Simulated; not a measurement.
# TePt: a line through an energy map, part 2 of 2

One line of a two-coordinate grid on TePt (R-3m, No. 166; 4 atoms in the cell): volume per atom is varied, at c/a of the conventional cell = 5.645.

DFT PBEsol, scalar-relativistic, plane waves, PAW. The steps go on from the part before.

**7. The run at (23.39 Å³, 5.645)**

The COD entry's cell or inner coordinates are ideal or old and differ from later refinements, so a difference from it is no clean test against experiment.

Contents of input.yaml:

```yaml
crystal:
  lattice:
    - [1.9287961532, 1.1135909783, 7.259217202]
    - [-1.9287961532, 1.1135909783, 7.259217202]
    - [0.0, -2.2271819565, 7.259217202]
  atoms:
    - { symbol: Te, position: [0.5984717212, 0.5984717212, 0.5984717212] }
    - { symbol: Te, position: [0.4015282788, 0.4015282788, 0.4015282788] }
    - { symbol: Pt, position: [0.869823868, 0.869823868, 0.869823868] }
    - { symbol: Pt, position: [0.130176132, 0.130176132, 0.130176132] }
basis:
  ecutwfc: 420
kpoints:
  mp_grid: { grid: [15, 15, 15] }
hamiltonian:
  xc: pbesol
  pseudopotentials: { kind: paw, paw: { folder: soft_1 } }
scf:
  occupations: { method: gaussian, width: 0.15 }
output:
  forces: true
  stress: true
  eigenvalues: true
```

The run is started by

```bash
> dft run input.yaml --threads 2 --pin off --max-ram 4096MiB --backend cpu --events-out ev --progress --plain --runs-dir out
```

Standard output (excerpt; [...] marks lines left out):

```text
Warning: <dir> the record states the generating functional pbe (its physics header spells it `PBE`), which answers neither for hamiltonian.xc's functional nor for the pbesol family's — results may be inconsistent (PPs are generated against a specific XC)
[...]
Warning: RAYON_NUM_THREADS=2 ignored (pool sized by the plan → 2); use --threads N
[...]
Pseudopotentials: kind: paw
Pseudopotential: Te, paw, valence charge 16, recommended cutoff 420 eV (normal), <dir>
Pseudopotential: Pt, paw, valence charge 18, recommended cutoff 420 eV (normal), <dir>
Functional definition: PBEsol
[...]
Crystal: 4 atoms, lattice volume = 93.552 Å³
Basis set: ecut = 420 eV, 1837 PW (Γ), FFT grids on a1−a3, a2−a3, a3, exchange–correlation on 54×54×108 points (8 copies of the dense FFT grid, shifted against one another)
Bands: 41, of which v1, the nominal top of the filled ones, is band 34 counted from 1 (33 counted from 0)
Symmetry: 12 space group operations
Space group: R-3m (ITA 166), of the structure as read, at distance tolerance 4.5e-5 Å
k-points: 344 of 3375
[...]
SCF iter   1: F=—  HF=-38576.732515 eV  |F-HF|=—  |Δ(HF+E_count)|=         —  Δρ=7.88e-2  dr2=8.29e0  ethr=3.10e-3  ⟨swp⟩=8.3  Hψ=60764  notcnv=0
[...]
SCF iter   8: F=-38575.199547 eV  HF=-38575.199547 eV  |F-HF|=5.89e-9  |Δ(HF+E_count)|=   1.44e-7  Δρ=5.59e-6  dr2=2.79e-8  ethr=1.47e-10  ⟨swp⟩=12.3  Hψ=63835  notcnv=0
[...]
SCF converged after 8 iterations
Free energy (F): -38575.199547 eV
[...]
E sigma→0 (E₀):  -38575.188613 eV
Entropy (-TS):   -0.021868 eV (-5.467 meV/atom)
Fermi energy:    13.787495 eV
[...]
--- Forces (eV/Å), atoms counted from 1 ---
  atom   1  Te     0.00000000    -0.00000000    -0.37798836
  atom   2  Te     0.00000000     0.00000000     0.37798836
  atom   3  Pt    -0.00000000    -0.00000000    -0.11055048
  atom   4  Pt     0.00000000     0.00000000     0.11055048
[...]
--- Stress (GPa, compression-positive) ---
       -0.739286      -0.000000       0.000000
       -0.000000      -0.739286      -0.000000
        0.000000      -0.000000      -5.299675
  P = ⅓ Tr σ = -2.2594 GPa (-22.594 kbar)
--- Band table (eV; the first three rows and the last of 344) ---
[...]
```

Wall time 66 s (2 threads of Arm Neoverse N1, shared host); peak memory 1 GiB.

On the map this point reads 34 meV/atom.

**8. Grid point (24.29 Å³, 5.645)**

Changes to input.yaml since step 7:

```diff
@@ -2,5 +2,5 @@
   lattice:
-    - [1.9287961532, 1.1135909783, 7.259217202]
-    - [-1.9287961532, 1.1135909783, 7.259217202]
-    - [0.0, -2.2271819565, 7.259217202]
+    - [1.953199452, 1.1276802294, 7.3510614574]
+    - [-1.953199452, 1.1276802294, 7.3510614574]
+    - [0.0, -2.2553604587, 7.3510614574]
   atoms:
@@ -23 +23,5 @@
   eigenvalues: true
+  write_density: true
+  write_potential: true
+  elf: true
+  volumetric_format: npy
```

The run is started by

```bash
> dft run input.yaml --threads 2 --pin off --max-ram 4096MiB --backend cpu --events-out ev --progress --plain --runs-dir out
```

Standard output:

```text
Warning: <dir> the record states the generating functional pbe (its physics header spells it `PBE`), which answers neither for hamiltonian.xc's functional nor for the pbesol family's — results may be inconsistent (PPs are generated against a specific XC)
Warning: <dir> the record states the generating functional pbe (its physics header spells it `PBE`), which answers neither for hamiltonian.xc's functional nor for the pbesol family's — results may be inconsistent (PPs are generated against a specific XC)
Warning: RAYON_NUM_THREADS=2 ignored (pool sized by the plan → 2); use --threads N
basis.fft_grid_basis auto: the FFT boxes are laid along the combinations [[1, -1, 0], [0, 1, 0], [0, -1, 1]] of the cell's own vectors, 3.906, 7.689 and 3.906 Å long. The dense box has 27×54×27 points. Along the cell's own vectors, as sized, it would have 54×54×54, 4.00 times as many. Of the 12 symmetry operations that the crystal satisfies within crystal.symmetry.tolerance (time reversal apart; of a slab, those that keep its plane) the dense box along the cell's own vectors carries 12, and the one as laid loses 8 of those. basis.fft_grid_basis: typed keeps the cell's own vectors: state it where this run's energies or levels are differenced outside the engine with another run's, or held beside a run that keeps those vectors. Those combinations have planes normal to reciprocal vector 3, as the cell's own vectors have. Each planar average written beside output.write_density, output.write_potential has a row for each plane of the box: 27. The volumetric files lie along those combinations, not along the cell's own vectors: a cube or XSF file states them, and fields.json those of NumPy files.
Engine: dft, aarch64-unknown-linux-gnu
Pseudopotentials: kind: paw
Pseudopotential: Te, paw, valence charge 16, recommended cutoff 420 eV (normal), <dir>
Pseudopotential: Pt, paw, valence charge 18, recommended cutoff 420 eV (normal), <dir>
Functional definition: PBEsol
  exchange = pbesol_x
  correlation = pbesol_c
Crystal: 4 atoms, lattice volume = 97.148 Å³
Basis set: ecut = 420 eV, 1927 PW (Γ), FFT grids on a1−a2, a2, −a2+a3, exchange–correlation on 54×108×54 points (8 copies of the dense FFT grid, shifted against one another)
Bands: 41, of which v1, the nominal top of the filled ones, is band 34 counted from 1 (33 counted from 0)
Symmetry: 12 space group operations
Space group: R-3m (ITA 166), of the structure as read, at distance tolerance 4.6e-5 Å
k-points: 344 of 3375
Non-local potential: Te, projectors of the file, l = 0: 2, l = 1: 2, l = 2: 2, l = 3: 1
Non-local potential: Pt, projectors of the file, l = 0: 3, l = 1: 2, l = 2: 2, l = 3: 1
PAW form: soft (Blöchl's): semilocal exchange-correlation on the pseudo side does not see the compensation charge
PAW frozen core: Te, regenerated for the run's functional, and the local potential with it (the file was generated under x = pbe(κ = 0.804, μ = 0.2195149727645171), c = pbe(β = 0.06672455060314922))
PAW frozen core: Pt, regenerated for the run's functional, and the local potential with it (the file was generated under x = pbe(κ = 0.804, μ = 0.2195149727645171), c = pbe(β = 0.06672455060314922))
PAW one-centre angular grid: Te, 590 points (default); XC on 64 Gauss nodes
PAW one-centre angular grid: Pt, 590 points (default); XC on 64 Gauss nodes
Initial density: superposition of atomic densities (chi_scale 0.1, normalization cell, long waves kept (reshape's long-wave potential 0.12 eV rms))
Initial wavefunctions: pseudopotential atomic-orbital guess
Functional: x = pbesol(κ = 0.804, μ = 0.12345679012345678), c = pbesol(β = 0.046)
SCF iter   1: F=—  HF=-38576.658038 eV  |F-HF|=—  |Δ(HF+E_count)|=         —  Δρ=7.81e-2  dr2=8.59e0  ethr=3.10e-3  ⟨swp⟩=8.1  Hψ=60437  notcnv=0
preconditioner: auto → LDOS  [metal: Δε(μ)=0.004 eV  Ē_g=8.067 eV  σ=0.150 eV  W_gap=0.02  n_scr=30 (ndim 8)  ℏωp=21.3 eV  f_vac=0.017  D(μ)=2.55/eV (n_scr^D=16)  β→1.0]
SCF iter   2: F=—  HF=-38575.802473 eV  |F-HF|=—  |Δ(HF+E_count)|=   8.56e-1  Δρ=5.20e-2  dr2=2.45e0  ethr=3.10e-3  ⟨swp⟩=3.0  Hψ=31804  notcnv=0  defer=669
SCF iter   3: F=—  HF=-38575.129448 eV  |F-HF|=—  |Δ(HF+E_count)|=   6.73e-1  Δρ=9.00e-3  dr2=9.64e-2  ethr=3.10e-3  ⟨swp⟩=2.0  Hψ=29565  notcnv=0  defer=714
SCF iter   4: F=—  HF=-38575.102337 eV  |F-HF|=—  |Δ(HF+E_count)|=   2.71e-2  Δρ=1.43e-3  dr2=3.27e-3  ethr=1.42e-4  ⟨swp⟩=3.0  Hψ=25863  notcnv=0  defer=714
SCF iter   5: F=—  HF=-38575.101883 eV  |F-HF|=—  |Δ(HF+E_count)|=   4.54e-4  Δρ=3.97e-4  dr2=8.74e-5  ethr=4.81e-6  ⟨swp⟩=2.0  Hψ=18111  notcnv=0  defer=714
SCF iter   6: F=—  HF=-38575.101939 eV  |F-HF|=—  |Δ(HF+E_count)|=   5.66e-5  Δρ=1.11e-4  dr2=1.25e-5  ethr=1.29e-7  ⟨swp⟩=2.0  Hψ=23029  notcnv=0  defer=714
SCF iter   7: F=—  HF=-38575.101938 eV  |F-HF|=—  |Δ(HF+E_count)|=   1.18e-6  Δρ=2.38e-5  dr2=3.53e-7  ethr=1.84e-8  ⟨swp⟩=2.0  Hψ=22332  notcnv=0  defer=714
SCF iter   8: F=-38575.101938 eV  HF=-38575.101938 eV  |F-HF|=9.50e-9  |Δ(HF+E_count)|=   1.61e-7  Δρ=5.58e-6  dr2=2.93e-8  ethr=1.47e-10  ⟨swp⟩=16.9  Hψ=107783  notcnv=0
SCF 1 converged in 8 iterations: F = -38575.101938 eV  dr2 = 2.93e-8
SCF converged after 8 iterations
Free energy (F): -38575.101938 eV
Harris-Foulkes:  -38575.101938 eV  (|F-HF|=9.50e-9)
Internal energy: -38575.078617 eV  (E = F + TS)
E sigma→0 (E₀):  -38575.090278 eV
Entropy (-TS):   -0.023321 eV (-5.830 meV/atom)
Fermi energy:    13.035850 eV
--- Per-component energies (eV) ---
  E_band       = -1015.613468
  E_kinetic    = 1537.028139
  E_local      = -8184.957781  (includes V_loc(G=0)·N_el)
  E_nonlocal   = 548.739233
  E_hartree    = 3629.311966
  E_xc         = -704.403370
  E_vxc        = -744.696511  (∫ρ·V_xc dr)
  E_paw        = -27877.558583  (= ΣΔE_a)
  E_vpaw       = -1430.352397  (= ΣTr[D̂ρ^β])
  E_aug_tail   = 0.002442  (compensation charges beyond the density's cutoff)
  E_ewald      = -7524.564347
  E_core_change = 1.323685  (= ΣΔE_core)
  E_smearing   = -0.023321  (= −TS)
  E_closure    = -0.000000  (closes the sum)
  Σ components = -38575.101938   (vs F -38575.101938, Δ=0.00e0)
--- Forces (eV/Å), atoms counted from 1 ---
  atom   1  Te    -0.00000000    -0.00000000    -0.81073979
  atom   2  Te    -0.00000000     0.00000000     0.81073979
  atom   3  Pt     0.00000000    -0.00000000    -0.04849114
  atom   4  Pt     0.00000000     0.00000000     0.04849114
  max |Σ_I F_I| component: 1.11e-16 eV/Å
--- Stress (GPa, compression-positive) ---
       -5.127281       0.000000       0.000000
        0.000000      -5.127281      -0.000000
        0.000000      -0.000000      -8.575097
  P = ⅓ Tr σ = -6.2766 GPa (-62.766 kbar)
--- Band table (eV; the first three rows and the last of 344) ---
  k-point 0: bands = ["-85.2931", "-85.2765", "-39.4740", "-39.4740", "-39.3937", "-39.3748", "-39.3748", "-39.2920", "-24.1675", "-24.1675", "-24.1666", "-24.1666", "-24.1346", "-24.1346", "-24.1324", "-24.1324", "-24.1198", "-24.1186", "0.1378", "1.1631", "6.5604", "8.0452", "8.0452", "8.6216", "8.8496", "8.8496", "10.2883", "10.2883", "11.1800", "11.1800", "11.3787", "13.1662", "13.5498", "13.9850", "13.9850", "15.6602", "15.6602", "17.8270", "19.0504", "20.0038", "20.0038"]
  k-point 1: bands = ["-85.2929", "-85.2767", "-39.4746", "-39.4744", "-39.3999", "-39.3743", "-39.3686", "-39.2920", "-24.1675", "-24.1673", "-24.1666", "-24.1664", "-24.1347", "-24.1346", "-24.1325", "-24.1323", "-24.1197", "-24.1185", "0.1828", "1.1869", "6.6153", "8.0547", "8.0632", "8.6517", "8.7762", "8.9033", "10.1086", "10.2081", "11.1821", "11.2086", "11.4296", "12.8390", "13.6526", "13.9489", "14.1881", "15.3043", "15.5740", "18.1065", "19.2203", "19.5687", "20.0854"]
  k-point 2: bands = ["-85.2924", "-85.2772", "-39.4762", "-39.4755", "-39.4104", "-39.3730", "-39.3579", "-39.2921", "-24.1675", "-24.1667", "-24.1666", "-24.1658", "-24.1348", "-24.1346", "-24.1327", "-24.1322", "-24.1193", "-24.1181", "0.3139", "1.2567", "6.7681", "8.0855", "8.0976", "8.5744", "8.7288", "9.0592", "9.7946", "10.0191", "11.1575", "11.2425", "11.4710", "12.2610", "13.6894", "13.8580", "14.2941", "14.9130", "15.3364", "18.6849", "18.7571", "19.5654", "20.2662"]
  k-point 343: bands = ["-85.2929", "-85.2767", "-39.4746", "-39.4744", "-39.3999", "-39.3743", "-39.3686", "-39.2920", "-24.1675", "-24.1673", "-24.1666", "-24.1664", "-24.1347", "-24.1347", "-24.1324", "-24.1323", "-24.1191", "-24.1190", "0.5346", "0.7038", "7.7184", "7.9361", "8.0656", "8.1081", "8.7660", "8.8747", "10.2022", "10.2174", "10.9958", "11.2148", "11.2425", "11.4938", "13.9195", "14.1678", "14.8288", "15.2341", "16.2000", "18.0864", "18.4777", "19.8232", "20.1907"]
```

It took 94 s on 2 threads of Arm Neoverse N1, shared host; peak memory 1 GiB.

Axes a, b and c in the maps are those of this run's conventional cell (a, b, c = 3.906, 3.906, 22.053 Å).

Density in a lattice plane of the grid's cell (edges 3.91 and 22.05 Å, at 0.000 of the third edge), which holds Te and Pt.

Ten even steps from '0' (0.02 e/Å³) to '9' (18.47 e/Å³):
```
000000
200000
410001
000000
000000
000000
000000
910001
000000
000000
000000
910001
000000
000000
000000
000000
410001
200000
000000
000000
```
Columns run along the first of these edges and rows up along the second, over one cell in 6 and 20 even steps from the bottom left corner. Atoms in the plane (fractional): Te at (1.00, 0.60), Te at (0.00, 0.40), Pt at (1.00, 0.87), Pt at (0.00, 0.13).

ELF in the same plane.

Ten even steps from ' ' (0.01) to '@' (0.69):
```
::--##%%##--
%%++++**++++
%%**--::--**
::::--==--::
  ::**##**::
  ..**%%**..
@@@@--  --@@
  --##::##--
++**======**
  ..--++--..
++**======**
  --##::##--
@@@@--  --@@
  ..**%%**..
  ::**##**::
::::--==--::
%%**--::--**
%%++++**++++
::--##%%##--
    ..::..  
```
Columns run along the first of these edges and rows up along the second, over one cell in 6 and 20 even steps from the bottom left corner. Atoms in the plane (fractional): Te at (1.00, 0.60), Te at (0.00, 0.40), Pt at (1.00, 0.87), Pt at (0.00, 0.13).

Both are smooth fields of the valence electrons: close to the nuclei they are not physical.

The highest ELF values outside the cores: 0.75 beside Te, off the lines to its neighbours, 1.3 Å from Te; 0.55 on the Te–Pt line, 1.2 Å from Te.

Energy on the map's scale: 58 meV/atom.

**9. The line in numbers**

What follows sums up all 2 parts.

| volume per atom (Å³) | step | energy (meV/atom) | slope (meV/atom per Å³) | pressure (GPa) | largest force on an atom (eV/Å) |
| --- | --- | --- | --- | --- | --- |
| 20.69 | 3 | 143 | −110 | 17.6 | 1.51 |
| 21.59 | 5 | 69 | −58 | 9.3 | 0.76 |
| 22.49 | 6 | 35 | −18 | 2.9 | 0.17 |
| 23.39 | 7 | 34 | 14 | −2.3 | 0.38 |
| 24.29 | 8 | 58 | 39 | −6.3 | 0.81 |

Energies count from the relaxed crystal. Slopes come from the forces (and the stress, where the cell changes), not from differences of energies.

```tsv
run	outcome
step 4, run with xc lda (against step 3)	converged; the pressure goes from 17.6 to 14.5 GPa; the largest force goes from 1.51 to 1.27 eV/Å
```

The lowest point of the line is at 23.39 Å³, 34 meV/atom from the zero. Energies and slopes round the minimum, fitted together, put the minimum at 22.965 Å³, with a curvature of about 35 meV/atom per (Å³)². V·d²E/dV² there is about 130 GPa, a bulk modulus under this line's constraint. The highest point computed, at 20.69 Å³, lies 109 meV/atom above the lowest. This is one cut through a surface in two coordinates; the map's lowest point lies off it. The runs treat Pt, Te without spin-orbit coupling.
